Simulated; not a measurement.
# C2H5AlSi: inputs that go wrong

3 inputs were typed for C2H5AlSi. Each is run as it stands; the log then has to tell whether the result can be used.

Method: the settings change from run to run; program: unnamed code, Gaussian basis.

## (1) The geometry

The geometry comes from an earlier relaxation with PBE0-D4 in a triple-zeta def2 set; it is a stationary point, not always the lowest conformer.

SMILES `C=[C]1[AlH][SiH2]1`, 9 atoms, charge 0, spin multiplicity 1.

Atoms are counted from 1 here; the program's logs count them from 0.

Bond lengths: C1–C2 1.335 Å, C1–H5 1.091 Å, C1–H6 1.090 Å, C2–Al3 1.931 Å, C2–Si4 1.894 Å, Al3–Si4 2.353 Å, Al3–H7 1.584 Å, Si4–H8 1.492 Å, Si4–H9 1.493 Å. Angles: C2–C1–H5 122.8°, C2–C1–H6 122.2°, H5–C1–H6 115.0°, C1–C2–Al3 137.8°, C1–C2–Si4 134.3°, Al3–C2–Si4 75.9°, C2–Al3–Si4 51.3°, C2–Al3–H7 143.3°, Si4–Al3–H7 164.7°, C2–Si4–Al3 52.8°, C2–Si4–H8 110.3°, C2–Si4–H9 120.9°, Al3–Si4–H8 113.5°, Al3–Si4–H9 135.5°, H8–Si4–H9 109.3°.

## (2) Try 1

Contents of in.yaml:

```yaml
crystal:
  periodic: [false, false, false]
  atoms:
    - {symbol: C, position_ang: [-1.391898, 2.300222, -1.584202]}
    - {symbol: C, position_ang: [-0.368368, 0.170001, -0.849968]}
    - {symbol: Al, position_ang: [2.975646, -1.336776, -0.641664]}
    - {symbol: Si, position_ang: [-0.376946, -1.742008, 2.237158]}
    - {symbol: H, position_ang: [-2.780547, 3.281610, -0.572930]}
    - {symbol: H, position_ang: [-0.843206, 3.193367, -3.418016]}
    - {symbol: H, position_ang: [5.632173, -1.436232, -2.086606]}
    - {symbol: H, position_ang: [-1.913980, -4.064230, 2.010332]}
    - {symbol: H, position_ang: [-1.052593, -0.332918, 4.682718]}
basis:
  gaussian: {orbitals: cc-pVDZ}
hamiltonian: {xc: {name: r2SCANh}}
output: {forces: true}
```

Started as:

```bash
dft run in.yaml --threads 2 --pin off --events-out ev --progress --plain --max-ram 4352MiB
```

Output (excerpt; [...] marks lines left out):

```text
Functional definition: r2SCANh
  name "r2SCANh"
  cite "Bursch, Neugebauer, Ehlert & Grimme, J. Chem. Phys. 156, 134105 (2022) doi:10.1063/5.0086040"
  cite "Furness, Kaplan, Ning, Perdew & Sun, J. Phys. Chem. Lett. 11, 8208 (2020) doi:10.1021/acs.jpclett.0c02405"
  cite "Furness, Kaplan, Ning, Perdew & Sun, J. Phys. Chem. Lett. 11, 9248 (2020) doi:10.1021/acs.jpclett.0c03077"
  parent r2scan
[...]
850 factors; integrals over basis functions are off by at most 1.2e-3 eV
[...]
mean field -16595.64296426 eV, -609.8786300057 hartree, gradient 8.5e-6 eV, S^2 0.000000; 10 other end points of the search recorded, 0 dependent functions left out
[...]
reference -16595.64298127 eV, -609.8786306307 hartree; 22, 22 occupied and 67, 67 virtual orbitals, 850 factors
Total energy: -16595.64298127 eV, -609.8786306307 hartree
Atom 0 at    -1.391898     2.300222    -1.584202 Å, force     0.134428    -0.226169     0.289679 eV/Å
Atom 1 at    -0.368368     0.170001    -0.849968 Å, force    -1.201256     2.546952    -0.706169 eV/Å
Atom 2 at     2.975646    -1.336776    -0.641664 Å, force     0.819933     0.118197    -0.657136 eV/Å
Atom 3 at    -0.376946    -1.742008     2.237158 Å, force    -1.441909    -0.455071     0.887933 eV/Å
Atom 4 at    -2.780547     3.281610    -0.572930 Å, force     2.267879    -1.582396    -1.791795 eV/Å
Atom 5 at    -0.843206     3.193367    -3.418016 Å, force    -0.864582    -1.145509     2.544653 eV/Å
Atom 6 at     5.632173    -1.436232    -2.086606 Å, force    -1.214090     0.048160     0.682502 eV/Å
Atom 7 at    -1.913980    -4.064230     2.010332 Å, force     1.094780     1.675033     0.256390 eV/Å
Atom 8 at    -1.052593    -0.332918     4.682718 Å, force     0.404817    -0.979197    -1.506058 eV/Å
Dipole moment:     0.318041    -0.128391     0.028125 e Å
```

Run time: 14 s. Hardware: 2 threads of Arm Neoverse V1, shared host.

**Diagnosis.** It ended without an error, which proves nothing about the input. The coordinates are in bohr but typed as ångström. The shortest distance is 1.98 Å (C1–H5), against 1.09 Å in the relaxed molecule. Its energy is no property of the relaxed molecule. To mend it, take the coordinates from the file in ångström.

## (3) Try 2

Contents of in.yaml:

```yaml
crystal:
  periodic: [false, false, false]
  atoms:
    - {symbol: C, position_ang: [-0.727774, 1.206697, -0.847547]}
    - {symbol: C, position_ang: [-0.171868, 0.065015, -0.434044]}
    - {symbol: Al, position_ang: [1.589869, -0.721560, -0.351680]}
    - {symbol: Si, position_ang: [-0.169658, -0.889203, 1.201451]}
    - {symbol: H, position_ang: [-1.505835, 1.723745, -0.283191]}
    - {symbol: H, position_ang: [-0.435272, 1.690225, -1.779357]}
    - {symbol: H, position_ang: [2.997864, -0.762182, -1.075527]}
    - {symbol: H, position_ang: [-0.963374, -2.145221, 1.068223]}
    - {symbol: H, position_ang: [-0.525353, -0.213815, 2.484473]}
basis:
  gaussian: {orbitals: aug-pcseg-2}
hamiltonian: {xc: {name: HF}}
correlation: {active_space: {window: {electrons: 6, orbitals: 2}}}
output: {forces: true}
```

The command is unchanged.

Output:

```text
Functional definition: HF
  name "HF"
  cite "Fock, Z. Phys. 61, 126 (1930) doi:10.1007/BF01340294"
  parent pbe
  exchange = exact_x
  correlation = 0
1890 factors; integrals over basis functions are off by at most 9.2e-4 eV
mean field evaluation 1: about -16578.4643 eV, gradient 3.9e1 eV
mean field evaluation 2: about -16578.6226 eV, gradient 3.9e1 eV
mean field evaluation 4: about -16583.4317 eV, gradient 4.3e0 eV
mean field evaluation 8: about -16583.5425 eV, gradient 4.6e-1 eV
mean field evaluation 16: about -16583.5441 eV, gradient 2.7e-6 eV
mean field -16583.54413603 eV, -609.4340062693 hartree, gradient 2.7e-6 eV, S^2 0.000000; 0 other end points of the search recorded, 0 dependent functions left out
reference -16583.54413603 eV, -609.4340062693 hartree; 22, 22 occupied and 285, 285 virtual orbitals, 1890 factors
Error: 6 electrons in 2 orbitals form no window around the highest filled level of the reference
```

It took 9.5 s on 2 threads of Arm Neoverse V1, shared host; peak memory 1.1 GiB.

What is wrong: The run stopped with an error. The active space doesn't fit the electrons. Fix: choose a window whose electrons and orbitals fit the reference.

## (4) Try 3

Contents of in.yaml:

```yaml
crystal:
  periodic: [false, false, false]
  atoms:
    - {symbol: C, position_ang: [-0.727774, 1.206697, -0.847547]}
    - {symbol: C, position_ang: [-0.171868, 0.065015, -0.434044]}
    - {symbol: Al, position_ang: [1.589869, -0.721560, -0.351680]}
    - {symbol: Si, position_ang: [-0.169658, -0.889203, 1.201451]}
    - {symbol: H, position_ang: [-1.505835, 1.723745, -0.283191]}
    - {symbol: H, position_ang: [-0.435272, 1.690225, -1.779357]}
    - {symbol: H, position_ang: [2.997864, -0.762182, -1.075527]}
    - {symbol: H, position_ang: [-0.963374, -2.145221, 1.068223]}
    - {symbol: H, position_ang: [-0.525353, -0.213815, 2.484473]}
basis:
  gaussian: {orbitals: def2-mTZVPP, nuclear_model: gaussian}
magnetization: {spin_polarized: true, initial_magnetization: 2}
hamiltonian: {xc: {name: PBEsol}}
scf: {max_iter: 3}
```

Launched as before.

Output:

```text
Error: invalid value for `basis.gaussian`: such a run doesn't read scf.max_iter; remove what it names
```

It took 0.05 s on 2 threads of Arm Neoverse V1, shared host.

Diagnosis: The program refused the input. The input holds a key that doesn't belong there. It also asks for charge 0 and multiplicity 3, another species or state than the molecule above. To mend it, remove the key, or spell it as the input reference has it, and set charge and spin to those of the species named.

## (5) Summary

| try | level | ended | cause | time |
| --- | --- | --- | --- | --- |
| 1 | r2SCANh/cc-pVDZ | converged | the coordinates are in bohr but typed as ångström | 14 s |
| 2 | HF/aug-pcseg-2 | stopped by an error | the active space doesn't fit the electrons | 9.5 s |
| 3 | PBEsol/def2-mTZVPP | refused | the input holds a key that doesn't belong there | 0.05 s |

In words: 1 converged, 1 stopped by an error, 1 refused. A refusal costs next to no computing time. The dangerous case is the input that converges on a wrong geometry, charge, spin, basis or grid: often only a look at the input shows it.
